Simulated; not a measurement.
# SiC: random displacements

Aim: for SiC, compute energies and forces of randomly disturbed cells.

The COD entry's cell or inner coordinates are ideal or old and differ from later refinements, so a difference from it is no clean test against experiment.

Program: an electronic-structure code. Level of theory: DFT PBE, scalar-relativistic, plane waves, PAW. These are calculated values, not measurements.

4 further runs of the same task are left out: 1 that didn't finish, 3 set aside as unsound or not needed.

**1. The starting structure**

It takes space group F-43m (No. 216, cubic). The conventional cell has a = 4.380 Å, b = 4.380 Å, c = 4.380 Å, α = 90.00°, β = 90.00°, γ = 90.00°. Si (site symmetry -43m) has 4 C at 1.90 Å as nearest neighbours. C (site symmetry -43m) has 4 Si at 1.90 Å as nearest neighbours.

As a file:

```xyz
8
Lattice="4.3797 0.0000 0.0000 0.0000 -4.3797 0.0000 0.0000 0.0000 -4.3797" Properties=species:S:1:pos:R:3 pbc="T T T"
Si    0.0000    0.0000    0.0000
Si    2.1899   -2.1899    0.0000
Si    2.1899    0.0000   -2.1899
Si    0.0000   -2.1899   -2.1899
C     3.2848   -3.2848   -3.2848
C     1.0949   -1.0949   -3.2848
C     1.0949   -3.2848   -1.0949
C     3.2848   -1.0949   -1.0949
```

It is built from the cell relaxed beforehand with the same method (10.50 Å³/atom).

**2. Zero of energy**

The cell is repeated 4 times, 8 atoms in all. The reference gives a free energy of -3548.6409 eV, pressure 0.00 GPa, largest force 0.000 eV/Å and gap on the mesh 1.37 eV. It was computed beforehand with the settings of the runs below.

**3. Next: random displacements**

All atoms are moved at random with no net shift, in some cells together with a random strain.

**4. At rms move = 0.461 Å**

input.yaml reads:

```yaml
crystal:
  lattice:
    - [4.4353959665, 0.0309082245, -0.1365272282]
    - [-0.0309082245, -4.3940512821, 0.0926895245]
    - [0.1365272282, 0.0926895245, -4.3336299853]
  atoms:
    - { symbol: Si, position: [-0.0322876925, -0.1329647518, -0.0891552065] }
    - { symbol: Si, position: [0.544101013, 0.5977100551, -0.0268647259] }
    - { symbol: Si, position: [0.5148509017, -0.0463934039, 0.5009753676] }
    - { symbol: Si, position: [0.0373329156, 0.426566987, 0.4440365756] }
    - { symbol: C, position: [0.7017703534, 0.7487498903, 0.8117839496] }
    - { symbol: C, position: [0.2676340206, 0.2759683726, 0.7662955502] }
    - { symbol: C, position: [0.3172563716, 0.7879157742, 0.3194906409] }
    - { symbol: C, position: [0.6493421167, 0.3424470765, 0.2734378485] }
basis:
  ecutwfc: 420
kpoints:
  mp_grid: { grid: [6, 6, 6] }
hamiltonian:
  xc: pbe
scf:
  occupations: { method: gaussian, width: 0.05 }
output:
  forces: true
  stress: true
  eigenvalues: true
```

On the command line:

```sh
$ dft run input.yaml --threads 1 --pin off --max-ram 2560MiB --backend cpu --events-out ev --progress --plain --runs-dir out
```

Output (excerpt; [...] marks lines left out):

```text
Warning: RAYON_NUM_THREADS=1 ignored (pool sized by the plan → 1); use --threads N
[...]
Pseudopotentials: kind: paw
Pseudopotential: Si, paw, valence charge 4, recommended cutoff 420 eV (normal), Si.paw
Pseudopotential: C, paw, valence charge 4, recommended cutoff 420 eV (normal), C.paw
Functional definition: PBE
[...]
Crystal: 8 atoms, lattice volume = 84.336 Å³
Basis set: ecut = 420 eV, 1655 PW (Γ), exchange–correlation on 60×60×60 points (8 copies of the dense FFT grid, shifted against one another)
Bands: 24, of which v1, the nominal top of the filled ones, is band 16 counted from 1 (15 counted from 0)
Symmetry: 1 space group operations
Space group: P1 (ITA 1), of the structure as read, at distance tolerance 4.4e-5 Å
k-points: 112 of 216 (time reversal used)
[...]
SCF iter   1: F=—  HF=-3518.249207 eV  |F-HF|=—  |Δ(HF+E_count)|=         —  Δρ=1.57e-2  dr2=2.86e-1  ethr=1.77e-3  ⟨swp⟩=6.6  Hψ=15856  notcnv=0  defer=26
[...]
SCF iter   7: F=-3518.201929 eV  HF=-3518.201929 eV  |F-HF|=3.20e-9  |Δ(HF+E_count)|=   1.32e-7  Δρ=6.84e-6  dr2=6.15e-8  ethr=3.13e-10  ⟨swp⟩=10.7  Hψ=13843  notcnv=0
[...]
SCF converged after 7 iterations
Free energy (F): -3518.201929 eV
[...]
E sigma→0 (E₀):  -3518.200273 eV
Entropy (-TS):   -0.003312 eV (-0.414 meV/atom)
Fermi energy:    10.408705 eV
[...]
--- Forces (eV/Å), atoms counted from 1 ---
  atom   1  Si    24.64558714   -13.06906331    -9.80357093
  atom   2  Si   -40.20358608    40.10885704   -39.06985655
  atom   3  Si    13.11938830   -16.14630462   -12.68537184
  atom   4  Si     0.97867837    -0.40458961     0.60512780
  atom   5  C     17.20722222   -28.78688110    47.20612343
  atom   6  C     -1.77067193     1.42800922     0.46636328
  atom   7  C    -18.20422316    14.05844801    14.82510247
  atom   8  C      4.22756224     2.81132793    -1.54388998
[...]
--- Stress (GPa, compression-positive) ---
      113.512219     -81.112458      14.054183
      -81.112486      63.533096     -19.958280
       14.054217     -19.958295      81.252444
  P = ⅓ Tr σ = 86.0993 GPa (860.993 kbar)
--- Band table (eV; the first three rows and the last of 112) ---
  k-point 0: bands = ["-7.1875", "-3.4334", "-1.1149", "-0.6126", "0.8729", "0.9480", "1.9713", "3.8336", "4.8079", "5.4931", "6.2171", "6.3591", "7.7328", "7.8635", "8.7100", "9.4824", "9.8932", "10.7278", "11.3214", "11.7155", "12.7243", "12.7713", "13.4825", "15.9168"]
[...]
```

Wall time 21 s (1 thread of Arm Neoverse V2, shared host); peak memory 0.42 GiB.

**5. Changed: occupations.width 0.15, preconditioner none**

input.yaml, as its differences from that of step 4:

```diff
@@ -21,6 +21,7 @@
 scf:
-  occupations: { method: gaussian, width: 0.05 }
+  occupations: { method: gaussian, width: 0.15 }
+  mixing: { preconditioner: none }
 output:
   forces: true
+  eigenvalues: true
   stress: true
-  eigenvalues: true
```

On the command line:

```sh
$ dft run input.yaml --threads 1 --pin off --max-ram 2560MiB --backend cpu --events-out ev --progress --plain --runs-dir out
```

Output (excerpt; [...] marks lines left out):

```text
Warning: RAYON_NUM_THREADS=1 ignored (pool sized by the plan → 1); use --threads N
[...]
Pseudopotentials: kind: paw
Pseudopotential: Si, paw, valence charge 4, recommended cutoff 420 eV (normal), Si.paw
Pseudopotential: C, paw, valence charge 4, recommended cutoff 420 eV (normal), C.paw
Functional definition: PBE
[...]
Crystal: 8 atoms, lattice volume = 84.336 Å³
Basis set: ecut = 420 eV, 1655 PW (Γ), exchange–correlation on 60×60×60 points (8 copies of the dense FFT grid, shifted against one another)
Bands: 24, of which v1, the nominal top of the filled ones, is band 16 counted from 1 (15 counted from 0)
Symmetry: 1 space group operations
Space group: P1 (ITA 1), of the structure as read, at distance tolerance 4.4e-5 Å
k-points: 112 of 216 (time reversal used)
[...]
SCF iter   1: F=—  HF=-3518.258932 eV  |F-HF|=—  |Δ(HF+E_count)|=         —  Δρ=1.55e-2  dr2=2.80e-1  ethr=1.77e-3  ⟨swp⟩=6.8  Hψ=15687  notcnv=0
[...]
SCF converged after 10 iterations
Free energy (F): -3518.213087 eV
[...]
E sigma→0 (E₀):  -3518.201296 eV
Entropy (-TS):   -0.023581 eV (-2.948 meV/atom)
Fermi energy:    10.398987 eV
[...]
--- Forces (eV/Å), atoms counted from 1 ---
  atom   1  Si    24.65053533   -13.04103497    -9.78071082
  atom   2  Si   -40.21840854    40.10084208   -39.06526107
  atom   3  Si    13.10597595   -16.12939035   -12.69782633
  atom   4  Si     0.98828498    -0.41910783     0.60565429
  atom   5  C     17.20417714   -28.79561286    47.20560880
  atom   6  C     -1.75794183     1.42402536     0.45519577
  atom   7  C    -18.19714689    14.06848718    14.82924950
  atom   8  C      4.22451616     2.79183899    -1.55193777
[...]
--- Stress (GPa, compression-positive) ---
      113.652160     -81.116952      13.795652
      -81.116975      63.600456     -20.018208
       13.795681     -20.018224      81.310184
  P = ⅓ Tr σ = 86.1876 GPa (861.876 kbar)
--- Band table (eV; the first three rows and the last of 112) ---
[... band rows left out ...]
[...]
```

Wall time 26 s (1 thread of Arm Neoverse V2, shared host); peak memory 0.42 GiB.

| run | ending | energy change | pressure (GPa) | gap (eV) | force (eV/Å) | cycles | time |
| --- | --- | --- | --- | --- | --- | --- | --- |
| step 4 | converged | 0 | 86.1 | 0.00 | 68.93 | 7 | 21 s |
| variant | converged | -0.1 meV/atom (σ→0) | 86.2 | 0.00 | 68.93 | 10 | 26 s |

Changing the smearing and mixing hardly moves the energy: -0.1 meV/atom. Cost: 10 SCF cycles against 7.

**6. rms move = 0.094 Å**

input.yaml reads:

```yaml
crystal:
  lattice:
    - [4.0545192914, -0.0102150209, -0.0393758278]
    - [0.0102150209, -4.423166864, -0.0946606147]
    - [0.0393758278, -0.0946606147, -4.2906812428]
  atoms:
    - { symbol: Si, position: [-0.0094553212, -0.0064036157, -0.0054332428] }
    - { symbol: Si, position: [0.5190407496, 0.4847305937, 0.0258927312] }
    - { symbol: Si, position: [0.5045349396, -0.0127106449, 0.506689928] }
    - { symbol: Si, position: [0.0006900895, 0.5323981545, 0.5060612475] }
    - { symbol: C, position: [0.7464640891, 0.7569294047, 0.7571599181] }
    - { symbol: C, position: [0.2539666314, 0.242662781, 0.731253474] }
    - { symbol: C, position: [0.2465671171, 0.7521867403, 0.2396113083] }
    - { symbol: C, position: [0.7381917049, 0.2502065863, 0.2387646357] }
basis:
  ecutwfc: 420
kpoints:
  mp_grid: { grid: [6, 6, 6] }
hamiltonian:
  xc: pbe
scf:
  occupations: { method: gaussian, width: 0.05 }
output:
  forces: true
  stress: true
  eigenvalues: true
```

On the command line:

```sh
$ dft run input.yaml --threads 1 --pin off --max-ram 2560MiB --backend cpu --events-out ev --progress --plain --runs-dir out
```

Output (excerpt; [...] marks lines left out):

```text
[...]
SCF converged after 6 iterations
Free energy (F): -3546.543954 eV
[...]
E sigma→0 (E₀):  -3546.543953 eV
Entropy (-TS):   -0.000001 eV (-0.000 meV/atom)
Fermi energy:    10.952977 eV
[...]
--- Forces (eV/Å), atoms counted from 1 ---
  atom   1  Si     1.01543643    -2.06329548     0.17902926
  atom   2  Si    -4.68024613    -2.73542789     4.75514528
  atom   3  Si    -1.46558654    -1.75470376     1.71783193
  atom   4  Si    -0.05728418     3.83246483     0.12513710
  atom   5  C      0.23414575     1.46159332    -0.63176265
  atom   6  C     -0.45818256    -1.39699972    -1.67324218
  atom   7  C      1.43074479    -0.16599534    -0.48764001
  atom   8  C      3.98096738     2.82237212    -3.98446630
[...]
--- Stress (GPa, compression-positive) ---
       36.676973       8.912807       1.141987
        8.912814      17.158172     -16.750270
        1.141984     -16.750262      26.854623
  P = ⅓ Tr σ = 26.8966 GPa (268.966 kbar)
--- Band table (eV; the first three rows and the last of 112) ---
  k-point 0: bands = ["-5.6443", "-0.7722", "-0.3445", "0.2973", "1.8978", "2.2578", "3.0306", "6.2878", "6.8023", "7.0432", "7.2966", "7.5070", "7.6712", "10.0334", "10.4650", "10.8312", "11.0748", "11.9308", "12.3195", "14.1513", "15.1419", "15.6085", "16.7843"]
[...]
```

It took 17 s on 1 thread of Arm Neoverse V2, shared host; peak memory 0.41 GiB.

**7. rms move = 0.115 Å**

input.yaml reads:

```yaml
crystal:
  lattice:
    - [4.4252310565, -0.1321582692, -0.0467342995]
    - [0.1321582692, -4.4188150948, 0.0759088134]
    - [0.0467342995, 0.0759088134, -4.3990487619]
  atoms:
    - { symbol: Si, position: [0.0098540085, -0.0112456279, -0.0224057886] }
    - { symbol: Si, position: [0.4982109449, 0.4991793677, -0.0175590083] }
    - { symbol: Si, position: [0.5292471019, 0.0073634199, 0.5323419674] }
    - { symbol: Si, position: [-0.0052659468, 0.4941379685, 0.5132678609] }
    - { symbol: C, position: [0.7541830481, 0.7548969073, 0.7494582514] }
    - { symbol: C, position: [0.232303124, 0.2575966732, 0.7596884359] }
    - { symbol: C, position: [0.2151887849, 0.7406747342, 0.2387048213] }
    - { symbol: C, position: [0.7662789346, 0.257396557, 0.2465034602] }
basis:
  ecutwfc: 420
kpoints:
  mp_grid: { grid: [6, 6, 6] }
hamiltonian:
  xc: pbe
scf:
  occupations: { method: gaussian, width: 0.05 }
output:
  forces: true
  stress: true
  eigenvalues: true
```

On the command line:

```sh
$ dft run input.yaml --threads 1 --pin off --max-ram 2560MiB --backend cpu --events-out ev --progress --plain --runs-dir out
```

Output (excerpt; [...] marks lines left out):

```text
[...]
SCF converged after 6 iterations
Free energy (F): -3546.926625 eV
[...]
E sigma→0 (E₀):  -3546.926562 eV
Entropy (-TS):   -0.000127 eV (-0.016 meV/atom)
Fermi energy:    9.581296 eV
[...]
--- Forces (eV/Å), atoms counted from 1 ---
  atom   1  Si    -0.67369622    -1.00288447    -2.75940176
  atom   2  Si    -0.36111328    -0.31680167    -2.77629771
  atom   3  Si    -2.74921626    -0.96645497     4.20810239
  atom   4  Si     0.69779703    -0.26235884     3.19696830
  atom   5  C     -0.48093493     0.90107506    -1.17935157
  atom   6  C      2.13562635     0.85057606     0.66930871
  atom   7  C      2.87932672     0.08301442    -1.12643384
  atom   8  C     -1.44778482     0.71381759    -0.23289132
[...]
--- Stress (GPa, compression-positive) ---
       -1.233181      12.993086       0.347292
       12.993084       1.795089       5.947462
        0.347292       5.947463      -1.513286
  P = ⅓ Tr σ = -0.3171 GPa (-3.171 kbar)
--- Band table (eV; the first three rows and the last of 112) ---
  k-point 0: bands = ["-6.2944", "-1.9765", "-1.2356", "-0.7660", "1.0315", "1.1683", "1.5504", "5.1651", "5.4581", "5.7835", "6.0096", "6.2107", "6.4069", "8.6985", "8.9100", "9.4592", "9.6263", "10.2122", "11.3697", "12.6745", "13.2980", "13.4832", "14.2891"]
[...]
```

Wall time 18 s (1 thread of Arm Neoverse V2, shared host); peak memory 0.42 GiB.

[end of part 1 of 2]
